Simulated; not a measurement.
# HoTeI: what a guessed cell relaxes into

The task: take a trial cell of HoTeI to zero force and stress.

Method: DFT PBE, scalar-relativistic, plane waves, PAW; 4f electrons in the core of a trivalent norm-conserving potential.

1 further run of the same task is left out (it didn't finish).

## 1. The structure to begin with

Symmetry: P-6m2, No. 187, hexagonal system. Conventional cell: a = 4.895 Å, b = 4.895 Å, c = 4.641 Å, α = 90.00°, β = 90.00°, γ = 120.00°. Ho (site symmetry -6m2) has 6 Te at 3.66 Å and 6 I at 3.66 Å in its first shell of neighbours. Around Te (site symmetry -6m2) lie 3 I at 2.83 Å and 6 Ho at 3.66 Å. Around I (site symmetry -6m2) lie 3 Te at 2.83 Å and 6 Ho at 3.66 Å.

Structure file:

```
Ho Te I
1.0
     4.89546    0.00000    0.00000
    -2.44773    4.23959    0.00000
     0.00000    0.00000    4.64070
Ho Te I
1 1 1
Cartesian
  0.0000 0.0000 0.0000
  2.4477 1.4132 2.3204
  0.0000 2.8264 2.3204
```

A structure generator made this guess: species swapped into a database cell of TbPPt (P-6m2, No. 187), with Ho on the Tb sites, Te on the P sites and I on the Pt sites. The dimensions are guesses.

## 2. Probe: one point on a coarse mesh

Contents of input.yaml:

```yaml
crystal:
  lattice:
    - [4.89546071, 0.0, 0.0]
    - [-2.44773036, 4.23959334, 0.0]
    - [0.0, 0.0, 4.64070102]
  atoms:
    - { symbol: Ho, position: [0.0, 0.0, 0.0] }
    - { symbol: Te, position: [0.66666667, 0.33333333, 0.5] }
    - { symbol: I, position: [0.33333333, 0.66666667, 0.5] }
basis:
  ecutwfc: 690
kpoints:
  mp_grid: { grid: [6, 6, 4] }
hamiltonian:
  xc: pbe
  pseudopotentials:
    kind: paw
    paw: { Ho: "pseudopotentials/pbe/nc/lanthanide_3plus/Ho.nc.paw" }
scf:
  occupations: { method: gaussian, width: 0.1 }
  lower_state_search: "off"
output:
  forces: true
  stress: true
  eigenvalues: true
```

Command:

```sh
dft run input.yaml --threads 1 --pin off --max-ram 2560MiB --backend cpu --events-out ev --progress --plain --runs-dir out
```

What it wrote (excerpt; [...] marks lines left out):

```text
[...]
SCF converged after 10 iterations
Free energy (F): -15692.832083 eV
[...]
E sigma→0 (E₀):  -15692.826284 eV
Entropy (-TS):   -0.011599 eV (-3.866 meV/atom)
Fermi energy:    10.955595 eV
[...]
--- Forces (eV/Å), atoms counted from 1 ---
  atom   1  Ho    -0.00000000     0.00000000     0.00000000
  atom   2  Te     0.00000000     0.00000000     0.00000000
  atom   3  I     -0.00000000    -0.00000000     0.00000000
[...]
--- Stress (GPa, compression-positive) ---
       15.285348       0.000000       0.000000
        0.000000      15.285348       0.000000
        0.000000       0.000000     -10.511067
  P = ⅓ Tr σ = 6.6865 GPa (66.865 kbar)
--- Band table (eV; the first three rows and the last of 21) ---
  k-point 0: bands = ["-40.5741", "-36.0391", "-36.0391", "-35.9833", "-35.9833", "-35.9670", "-26.7265", "-26.7265", "-26.6347", "-26.6347", "-26.6103", "-15.2572", "-15.2572", "-15.2288", "-4.9767", "0.6992", "4.6684", "4.6684", "5.7396", "8.9528", "8.9528", "9.2181", "10.1730", [...]
[...]
```

It took 10 s on 1 thread of Intel Xeon at 2.70GHz, shared host; peak memory 0.43 GiB.

From the probe: pressure 6.7 GPa, largest force 0.00 eV/Å, gap on this mesh none (metal). A guess like this is first relaxed loosely on the coarse mesh.

## 3. Rough relaxation on the coarse mesh

Edit input.yaml of step 2 so:

```diff
@@ -25 +25,6 @@
   eigenvalues: true
+relax:
+  adjacent_minimum: "off"
+  f_tol: 0.04
+  max_steps: 70
+  cell: { stress_tol: 0.4 }
```

Command:

```sh
dft run input.yaml --threads 1 --pin off --max-ram 2560MiB --backend cpu --events-out ev --progress --plain --runs-dir out
```

What it wrote:

```text
Warning: RAYON_NUM_THREADS=1 ignored (pool sized by the plan → 1); use --threads N
Ho: read from a norm-conserving record beside PAW files; such a site has no one-centre terms, and under a hybrid no exact exchange with its core (scaled_semilocal), whatever hamiltonian.pseudopotentials.frozen_core_exchange says
Engine: dft, x86_64-unknown-linux-gnu
Pseudopotentials: kind: paw
Pseudopotential: Ho, nc, valence charge 11, recommended cutoff 680.284656 eV (normal), <dir>
Pseudopotential: Te, paw, valence charge 16, recommended cutoff 420 eV (normal), Te.paw
Pseudopotential: I, paw, valence charge 17, recommended cutoff 420 eV (normal), I.paw
Functional definition: PBE
  parameter kappa = 0.804
  parameter beta = 0.06672455060314922
  exchange = pbe_x(kappa = kappa, mu = beta*pi^2/3)
  correlation = pbe_c(beta = beta)
Crystal: 3 atoms, lattice volume = 96.317 Å³
Basis set: ecut = 690 eV, 4003 PW (Γ), exchange–correlation on 90×90×80 points (8 copies of the dense FFT grid, shifted against one another)
Bands: 27, of which v1, the nominal top of the filled ones, is band 22 counted from 1 (21 counted from 0)
Symmetry: 12 space group operations
Space group: P-6m2 (ITA 187), of the structure as read, at distance tolerance 4.6e-5 Å
k-points: 21 of 144 (time reversal used)
Non-local potential: Ho, projectors of the file, l = 0: 2, l = 1: 2, l = 2: 2, l = 3: 1
Non-local potential: Te, projectors of the file, l = 0: 2, l = 1: 2, l = 2: 2, l = 3: 2
Non-local potential: I, projectors of the file, l = 0: 2, l = 1: 2, l = 2: 2, l = 3: 2
PAW form: soft (Blöchl's): semilocal exchange-correlation on the pseudo side does not see the compensation charge
PAW one-centre angular grid: Te, 590 points (default); XC on 64 Gauss nodes
PAW one-centre angular grid: I, 590 points (default); XC on 64 Gauss nodes
Initial density: superposition of atomic densities (chi_scale 0.1, normalization cell, long waves kept (reshape's long-wave potential 0.00 eV rms))
Initial wavefunctions: pseudopotential atomic-orbital guess
Functional: x = pbe(κ = 0.804, μ = 0.2195149727645171), c = pbe(β = 0.06672455060314922)
SCF iter   1: F=—  HF=-15695.360167 eV  |F-HF|=—  |Δ(HF+E_count)|=         —  Δρ=5.84e-2  dr2=1.13e1  ethr=3.10e-3  ⟨swp⟩=6.2  Hψ=2671  notcnv=0
preconditioner: auto → Kerker (q_TF=auto, 2.394 Å⁻¹)  [metal: Δε(μ)=0.032 eV  Ē_g=6.354 eV  σ=0.100 eV  W_gap=0.18  n_scr=20 (ndim 8)  ℏωp=15.1 eV  f_vac=0.000  D(μ)=5.81/eV (n_scr^D=70)]
SCF iter   2: F=—  HF=-15693.313736 eV  |F-HF|=—  |Δ(HF+E_count)|=    2.05e0  Δρ=2.31e-2  dr2=1.68e0  ethr=3.10e-3  ⟨swp⟩=3.0  Hψ=1403  notcnv=0  defer=4
SCF iter   3: F=—  HF=-15692.858623 eV  |F-HF|=—  |Δ(HF+E_count)|=   4.55e-1  Δρ=6.38e-3  dr2=1.20e-1  ethr=3.10e-3  ⟨swp⟩=3.3  Hψ=939  notcnv=0  defer=4
SCF iter   4: F=—  HF=-15692.833876 eV  |F-HF|=—  |Δ(HF+E_count)|=   2.47e-2  Δρ=2.18e-3  dr2=9.83e-3  ethr=2.72e-4  ⟨swp⟩=2.3  Hψ=962  notcnv=0  defer=5
SCF iter   5: F=—  HF=-15692.832258 eV  |F-HF|=—  |Δ(HF+E_count)|=   1.62e-3  Δρ=7.37e-4  dr2=1.30e-3  ethr=2.23e-5  ⟨swp⟩=2.0  Hψ=811  notcnv=0  defer=5
SCF iter   6: F=—  HF=-15692.832106 eV  |F-HF|=—  |Δ(HF+E_count)|=   1.52e-4  Δρ=2.43e-4  dr2=1.18e-4  ethr=2.96e-6  ⟨swp⟩=2.0  Hψ=881  notcnv=0  defer=5
SCF iter   7: F=—  HF=-15692.832115 eV  |F-HF|=—  |Δ(HF+E_count)|=   9.36e-6  Δρ=1.02e-4  dr2=1.32e-5  ethr=2.69e-7  ⟨swp⟩=2.1  Hψ=904  notcnv=0  defer=5
SCF iter   8: F=—  HF=-15692.832083 eV  |F-HF|=—  |Δ(HF+E_count)|=   3.18e-5  Δρ=3.21e-5  dr2=1.29e-6  ethr=3.00e-8  ⟨swp⟩=2.9  Hψ=969  notcnv=0  defer=5
SCF iter   9: F=—  HF=-15692.832083 eV  |F-HF|=—  |Δ(HF+E_count)|=   2.10e-7  Δρ=8.07e-6  dr2=1.06e-7  ethr=2.93e-9  ⟨swp⟩=2.6  Hψ=1055  notcnv=0  defer=5
SCF iter  10: F=-15692.832083 eV  HF=-15692.832084 eV  |F-HF|=1.36e-9  |Δ(HF+E_count)|=   1.62e-8  Δρ=2.98e-6  dr2=1.45e-8  ethr=2.27e-10  ⟨swp⟩=8.1  Hψ=3002  notcnv=0
SCF 1 converged in 10 iterations: F = -15692.832083 eV  dr2 = 1.45e-8
relax step   1: F+E_penalty+E_count = -15692.83208350 eV  Δ(F+E_penalty+E_count) = +0.000e0 eV  max|allowed force component| = 4.472e-17 eV/Å  Δτ_max = 0.0000 Å  P = +6.687 GPa  Ω = 96.317 Å³  (10 SCF iters, dr2 threshold 1.00e-7 eV, accepted)
Crystal: 3 atoms, lattice volume = 101.444 Å³
Basis set: ecut = 690 eV, 4135 PW (Γ), exchange–correlation on 90×90×80 points (8 copies of the dense FFT grid, shifted against one another)
Initial density: handed on by an earlier stage of this run
Initial wavefunctions: those handed on with the density
iter 1 solved again at ethr=2.25e-4 eV; its pass at ethr=3.10e-3 eV (dr2=9.92e-2 eV) is discarded
SCF iter   1: F=—  HF=-15693.803584 eV  |F-HF|=—  |Δ(HF+E_count)|=         —  Δρ=5.44e-3  dr2=9.93e-2  ethr=2.25e-4  ⟨swp⟩=1.7  Hψ=3744  notcnv=0
preconditioner: auto → Kerker (q_TF=auto, 2.374 Å⁻¹)  [metal: Δε(μ)=0.086 eV  Ē_g=6.004 eV  σ=0.100 eV  W_gap=0.44  n_scr=20 (ndim 8)  ℏωp=13.8 eV  f_vac=0.000  D(μ)=1.68/eV (n_scr^D=8)]
SCF iter   2: F=—  HF=-15693.786579 eV  |F-HF|=—  |Δ(HF+E_count)|=   1.70e-2  Δρ=3.10e-3  dr2=3.22e-2  ethr=2.25e-4  ⟨swp⟩=1.8  Hψ=616  notcnv=0
preconditioner: auto → Resta (q_TF=auto, 2.374 Å⁻¹)  ε∞=6.4  [insulator: Δε(μ)=0.130 eV  Ē_g=5.940 eV  σ=0.100 eV  W_gap=0.64  n_scr=20 (ndim 8)  ℏωp=13.8 eV  f_vac=0.000  D(μ)=1.67/eV (n_scr^D=8)  ε∞_Penn≈6.4]
SCF iter   3: F=—  HF=-15693.779212 eV  |F-HF|=—  |Δ(HF+E_count)|=   7.37e-3  Δρ=5.68e-4  dr2=4.27e-4  ethr=7.31e-5  ⟨swp⟩=2.1  Hψ=793  notcnv=0
SCF iter   4: F=—  HF=-15693.779289 eV  |F-HF|=—  |Δ(HF+E_count)|=   7.71e-5  Δρ=1.58e-4  dr2=4.88e-5  ethr=9.71e-7  ⟨swp⟩=2.1  Hψ=932  notcnv=0
SCF iter   5: F=—  HF=-15693.779263 eV  |F-HF|=—  |Δ(HF+E_count)|=   2.63e-5  Δρ=4.19e-5  dr2=3.51e-6  ethr=1.11e-7  ⟨swp⟩=2.4  Hψ=940  notcnv=0
SCF iter   6: F=—  HF=-15693.779264 eV  |F-HF|=—  |Δ(HF+E_count)|=   7.40e-7  Δρ=1.41e-5  dr2=4.07e-7  ethr=6.82e-10  ⟨swp⟩=9.6  Hψ=3254  notcnv=0
SCF iter   7: F=-15693.779264 eV  HF=-15693.779264 eV  |F-HF|=1.71e-8  |Δ(HF+E_count)|=   4.48e-8  Δρ=4.22e-6  dr2=3.39e-8  ethr=6.82e-10  ⟨swp⟩=5.3  Hψ=2171  notcnv=0
SCF 2 converged in 7 iterations: F = -15693.779264 eV  dr2 = 3.39e-8
relax step   2: F+E_penalty+E_count = -15693.77926369 eV  Δ(F+E_penalty+E_count) = -9.472e-1 eV  max|allowed force component| = 2.024e-17 eV/Å  Δτ_max = 0.0000 Å  P = +1.147 GPa  Ω = 101.444 Å³  energy of the carried Pulay correction = -7.023e-5 eV  (7 SCF iters, dr2 threshold 3.00e-7 eV, accepted)
Crystal: 3 atoms, lattice volume = 100.436 Å³
Basis set: ecut = 690 eV, 4171 PW (Γ), exchange–correlation on 90×90×80 points (8 copies of the dense FFT grid, shifted against one another)
iter 1 solved again at ethr=5.37e-5 eV; its pass at ethr=3.10e-3 eV (dr2=2.36e-2 eV) is discarded
SCF iter   1: F=—  HF=-15694.261032 eV  |F-HF|=—  |Δ(HF+E_count)|=         —  Δρ=3.52e-3  dr2=2.40e-2  ethr=5.37e-5  ⟨swp⟩=2.0  Hψ=3773  notcnv=0
preconditioner: auto → Kerker (q_TF=auto, 2.378 Å⁻¹)  [metal: Δε(μ)=0.052 eV  Ē_g=7.054 eV  σ=0.100 eV  W_gap=0.28  n_scr=20 (ndim 8)  ℏωp=14.8 eV  f_vac=0.000  D(μ)=2.10/eV (n_scr^D=8)]
SCF iter   2: F=—  HF=-15694.257469 eV  |F-HF|=—  |Δ(HF+E_count)|=   3.56e-3  Δρ=2.17e-3  dr2=1.09e-2  ethr=5.37e-5  ⟨swp⟩=1.0  Hψ=567  notcnv=0
SCF iter   3: F=—  HF=-15694.254671 eV  |F-HF|=—  |Δ(HF+E_count)|=   2.80e-3  Δρ=4.37e-4  dr2=3.71e-4  ethr=2.47e-5  ⟨swp⟩=2.0  Hψ=749  notcnv=0
SCF iter   4: F=—  HF=-15694.254679 eV  |F-HF|=—  |Δ(HF+E_count)|=   7.58e-6  Δρ=1.46e-4  dr2=5.24e-5  ethr=8.44e-7  ⟨swp⟩=2.2  Hψ=875  notcnv=0
SCF iter   5: F=—  HF=-15694.254641 eV  |F-HF|=—  |Δ(HF+E_count)|=   3.79e-5  Δρ=4.53e-5  dr2=2.61e-6  ethr=1.19e-7  ⟨swp⟩=2.0  Hψ=804  notcnv=0
SCF iter   6: F=—  HF=-15694.254642 eV  |F-HF|=—  |Δ(HF+E_count)|=   9.57e-7  Δρ=1.70e-5  dr2=5.17e-7  ethr=6.82e-10  ⟨swp⟩=8.7  Hψ=3152  notcnv=0
SCF iter   7: F=-15694.254642 eV  HF=-15694.254642 eV  |F-HF|=1.42e-8  |Δ(HF+E_count)|=   8.10e-8  Δρ=5.67e-6  dr2=5.44e-8  ethr=6.82e-10  ⟨swp⟩=5.4  Hψ=2226  notcnv=0
SCF 3 converged in 7 iterations: F = -15694.254642 eV  dr2 = 5.44e-8
relax step   3: F+E_penalty+E_count = -15694.25464213 eV  Δ(F+E_penalty+E_count) = -4.754e-1 eV  max|allowed force component| = 3.980e-17 eV/Å  Δτ_max = 0.0000 Å  P = -0.176 GPa  Ω = 100.436 Å³  energy of the carried Pulay correction = -5.994e-5 eV  (7 SCF iters, dr2 threshold 3.00e-7 eV, accepted)
[... 12 lines left out ...]
relax step   4: F+E_penalty+E_count = -15694.60864522 eV  Δ(F+E_penalty+E_count) = -3.540e-1 eV  max|allowed force component| = 2.159e-17 eV/Å  Δτ_max = 0.0000 Å  P = -0.380 GPa  Ω = 97.809 Å³  energy of the carried Pulay correction = -2.811e-5 eV  (7 SCF iters, dr2 threshold 3.00e-7 eV, accepted)
[... 12 lines left out ...]
relax step   5: F+E_penalty+E_count = -15694.85889042 eV  Δ(F+E_penalty+E_count) = -2.502e-1 eV  max|allowed force component| = 3.585e-17 eV/Å  Δτ_max = 0.0000 Å  P = -0.068 GPa  Ω = 94.629 Å³  energy of the carried Pulay correction = +1.234e-5 eV  (7 SCF iters, dr2 threshold 3.00e-7 eV, accepted)
[... 13 lines left out ...]
relax step   6: F+E_penalty+E_count = -15695.07068433 eV  Δ(F+E_penalty+E_count) = -2.118e-1 eV  max|allowed force component| = 3.469e-17 eV/Å  Δτ_max = 0.0000 Å  P = +0.464 GPa  Ω = 91.405 Å³  energy of the carried Pulay correction = +5.484e-5 eV  (7 SCF iters, dr2 threshold 3.00e-7 eV, accepted)
[... 12 lines left out ...]
relax step   7: F+E_penalty+E_count = -15695.09496184 eV  Δ(F+E_penalty+E_count) = -2.428e-2 eV  max|allowed force component| = 9.792e-17 eV/Å  Δτ_max = 0.0000 Å  P = +2.033 GPa  Ω = 88.506 Å³  energy of the carried Pulay correction = +9.413e-5 eV  (6 SCF iters, dr2 threshold 3.00e-7 eV, accepted)
[... 13 lines left out ...]
relax step   8: F+E_penalty+E_count = -15695.14244694 eV  Δ(F+E_penalty+E_count) = -4.749e-2 eV  max|allowed force component| = 4.240e-17 eV/Å  Δτ_max = 0.0000 Å  P = -0.085 GPa  Ω = 92.177 Å³  energy of the carried Pulay correction = +4.275e-5 eV  (7 SCF iters, dr2 threshold 3.00e-7 eV, accepted)
[... 9 lines left out ...]
relax step   9: F+E_penalty+E_count = -15695.14688178 eV  Δ(F+E_penalty+E_count) = -4.435e-3 eV  max|allowed force component| = 5.281e-17 eV/Å  Δτ_max = 0.0000 Å  P = -0.171 GPa  Ω = 92.385 Å³  energy of the carried Pulay correction = +3.947e-5 eV  (5 SCF iters, dr2 threshold 3.00e-7 eV, accepted)
Basis set: ecut = 690 eV, 3765 PW (Γ), exchange–correlation on 96×96×60 points (8 copies of the dense FFT grid, shifted against one another)
Initial wavefunctions: pseudopotential atomic-orbital guess (no wavefunctions were taken with the density)
iter 1 solved again at ethr=8.40e-8 eV; its pass at ethr=3.10e-3 eV (dr2=3.70e-5 eV) is discarded
SCF iter   1: F=—  HF=-15695.153882 eV  |F-HF|=—  |Δ(HF+E_count)|=         —  Δρ=5.41e-4  dr2=1.88e-5  ethr=8.40e-8  ⟨swp⟩=4.3  Hψ=4595  notcnv=0
preconditioner: auto → Kerker (q_TF=auto, 2.411 Å⁻¹)  [metal: Δε(μ)=0.072 eV  Ē_g=7.263 eV  σ=0.100 eV  W_gap=0.38  n_scr=26 (ndim 8)  ℏωp=15.5 eV  f_vac=0.000  D(μ)=1.40/eV (n_scr^D=6)]
SCF iter   2: F=—  HF=-15695.154265 eV  |F-HF|=—  |Δ(HF+E_count)|=   3.83e-4  Δρ=2.81e-4  dr2=5.14e-6  ethr=4.26e-8  ⟨swp⟩=2.0  Hψ=625  notcnv=0
SCF iter   3: F=—  HF=-15695.154394 eV  |F-HF|=—  |Δ(HF+E_count)|=   1.30e-4  Δρ=6.00e-6  dr2=3.21e-8  ethr=1.17e-8  ⟨swp⟩=2.2  Hψ=1001  notcnv=0
SCF iter   4: F=—  HF=-15695.154441 eV  |F-HF|=—  |Δ(HF+E_count)|=   4.66e-5  Δρ=1.50e-6  dr2=4.04e-9  ethr=4.36e-12  ⟨swp⟩=8.4  Hψ=3141  notcnv=0
SCF iter   5: F=-15695.154441 eV  HF=-15695.154441 eV  |F-HF|=8.91e-11  |Δ(HF+E_count)|=  3.49e-10  Δρ=5.77e-7  dr2=5.58e-10  ethr=4.36e-12  ⟨swp⟩=4.9  Hψ=1917  notcnv=0
SCF 10 converged in 5 iterations: F = -15695.154441 eV  dr2 = 5.58e-10
relax step  10: F+E_penalty+E_count = -15695.15444101 eV  Δ(F+E_penalty+E_count) = -7.559e-3 eV  max|allowed force component| = 5.281e-17 eV/Å  Δτ_max = 0.0000 Å  P = -0.042 GPa  Ω = 92.385 Å³  stress off target by 2.03e-1 GPa  SCF on the basis re-selected at this cell (its energy is not comparable with the rows above)  (5 SCF iters)
basis re-selected at this cell: Δ(F+E_penalty+E_count) = -7.559e-3 eV, ΔP = +0.129 GPa vs the last step (what re-selecting the basis moved, of the pressure what is left beyond the Pulay correction that the steps carried, after the strain that the cell walked since its last selection, with what the two solves' SCF thresholds leave and, on support functions, any second-order correction that the steps lacked; it is no measure of the basis error at this ecutwfc). The dense FFT grid was sized anew with the basis: this SCF ran on 48×48×30 points, the steps before it on 45×45×40, so part of this shift can come from that change (see relax.cell in the input reference). This SCF's stress stands 2.03e-1 GPa from its target on what of the cell is left free (relax.cell.stress_tol is 4.00e-1 GPa) and its largest allowed force component is 5.28e-17 eV/Å (relax.f_tol is 4.00e-2 eV/Å): within both
SCF converged after 5 iterations
Free energy (F): -15695.154441 eV
Harris-Foulkes:  -15695.154441 eV  (|F-HF|=8.91e-11)
Internal energy: -15695.147469 eV  (E = F + TS)
E sigma→0 (E₀):  -15695.150955 eV
Entropy (-TS):   -0.006972 eV (-2.324 meV/atom)
Fermi energy:    11.057068 eV
--- Per-component energies (eV) ---
  E_band       = -694.562641
  E_kinetic    = 662.545109
  E_local      = -3478.332200  (includes V_loc(G=0)·N_el)
  E_nonlocal   = -387.864006
  E_hartree    = 1869.902027
  E_xc         = -553.982144
  E_vxc        = -436.760999  (∫ρ·V_xc dr)
  E_paw        = -9477.143140  (= ΣΔE_a)
  E_vpaw       = -793.954961  (= ΣTr[D̂ρ^β])
  E_aug_tail   = 0.000026  (compensation charges beyond the density's cutoff)
  E_ewald      = -4330.273141
  E_smearing   = -0.006972  (= −TS)
  E_closure    = -0.000000  (closes the sum)
  Σ components = -15695.154441   (vs F -15695.154441, Δ=0.00e0)
--- Forces (eV/Å), atoms counted from 1 ---
  atom   1  Ho     0.00000000     0.00000000     0.00000000
  atom   2  Te     0.00000000     0.00000000     0.00000000
  atom   3  I     -0.00000000    -0.00000000     0.00000000
  max |Σ_I F_I| component: 3.59e-17 eV/Å
--- Stress (GPa, compression-positive) ---
        0.037834      -0.000000       0.000000
       -0.000000       0.037834       0.000000
        0.000000       0.000000      -0.202645
  P = ⅓ Tr σ = -0.0423 GPa (-0.423 kbar)
--- Band table (eV; the first three rows and the last of 21) ---
  k-point 0: bands = ["-39.9363", "-35.0355", "-35.0355", "-34.9675", "-34.9675", "-34.9556", "-26.3395", "-26.3127", "-26.3127", "-26.2806", "-26.2806", "-14.6883", "-14.6883", "-14.3551", "-3.6283", "-0.3394", "5.4128", "5.4128", "8.4989", "8.4989", "8.9964", "9.7762", "12.0721", "12.4024", "13.6643", "13.6643", "13.8753"]
  k-point 1: bands = ["-39.9253", "-35.0354", "-35.0354", "-34.9689", "-34.9689", "-34.9494", "-26.3259", "-26.3162", "-26.3162", "-26.2803", "-26.2803", "-14.6660", "-14.6660", "-14.5642", "-3.1773", "0.1654", "5.9397", "5.9397", "6.5679", "8.5256", "8.5256", "9.3931", "10.7418", "12.6907", "12.6907", "13.4522", "13.4522"]
  k-point 2: bands = ["-39.9143", "-35.0353", "-35.0353", "-34.9704", "-34.9704", "-34.9432", "-26.3197", "-26.3197", "-26.3123", "-26.2800", "-26.2800", "-14.7648", "-14.6436", "-14.6436", "-2.6054", "0.8626", "4.5163", "6.6623", "6.6623", "7.3305", "8.4985", "8.4985", "11.3141", "11.3141", "13.7613", "13.9325", "13.9325"]
  k-point 20: bands = ["-39.9143", "-35.0353", "-35.0353", "-34.9704", "-34.9703", "-34.9432", "-26.3197", "-26.3197", "-26.3123", "-26.2800", "-26.2799", "-14.7631", "-14.6454", "-14.6453", "-2.3294", "0.0529", "5.3688", "5.8731", "6.2415", "7.8064", "8.5714", "10.5295", "11.9303", "12.4073", "12.8051", "12.8064", "12.9642"]
--- Relaxed structure (9 steps of the walk, 9 accepted, 1 SCFs on fresh bases) ---
  F+E_penalty+E_count = -15695.15444101 eV   max|allowed force component| = 5.281e-17 eV/Å   (the final SCF, on the basis selected at the relaxed cell)
  cell:  # Å, volume = 92.3850 Å³
    - [5.5798721586341165, 3.2903345295006545e-9, 0.0]
    - [-2.7899360821665713, 4.832311037601491, 0.0]
    - [0.0, 0.0, 3.426275377781945]
  atoms:
    - { symbol: Ho, position: [4.0790706241214844e-35, 2.826583387361657e-34, 0.0] }
    - { symbol: Te, position: [0.6666666666666669, 0.33333333333333337, 0.5] }
    - { symbol: I, position: [0.33333333333333337, 0.6666666666666667, 0.5] }
```

Wall time 2 min (1 thread of Intel Xeon at 2.70GHz, shared host); peak memory 0.46 GiB.

The steps of the relaxation:

| step | energy from step 1 (eV/cell) | largest force component (eV/Å) | pressure (GPa) | volume (Å³) |
| --- | --- | --- | --- | --- |
| 1 | 0.0000 | 0.0000 | 6.69 | 96.32 |
| 2 | -0.9472 | 0.0000 | 1.15 | 101.44 |
| 3 | -1.4226 | 0.0000 | -0.18 | 100.44 |
| 4 | -1.7766 | 0.0000 | -0.38 | 97.81 |
| 5 | -2.0268 | 0.0000 | -0.07 | 94.63 |
| 6 | -2.2386 | 0.0000 | 0.46 | 91.41 |
| 7 | -2.2629 | 0.0000 | 2.03 | 88.51 |
| 8 | -2.3104 | 0.0000 | -0.09 | 92.18 |
| 9 | -2.3148 | 0.0000 | -0.17 | 92.38 |
| 10 | -2.3224 | 0.0000 | -0.04 | 92.38 |

Step 1 is the start. Step 10 repeats the geometry before it on a plane-wave basis chosen anew for that cell, so its energy need not be comparable with the rows above.

|  | before | after | change |
| --- | --- | --- | --- |
| a (Å) | 4.895 | 5.580 | +14.0 % |
| b (Å) | 4.895 | 5.580 | +14.0 % |
| c (Å) | 4.641 | 3.426 | -26.2 % |
| volume (Å³/atom) | 32.11 | 30.79 | -4.1 % |
| shortest distance (Å) | 2.826 | 3.222 | +14.0 % |
| space group (0.01 Å) | P-6m2 | P-6m2 | same |

The run keeps the 12 symmetry operations of the start, so it could not have lowered the symmetry.

(Part 1 of 2 ends here.)
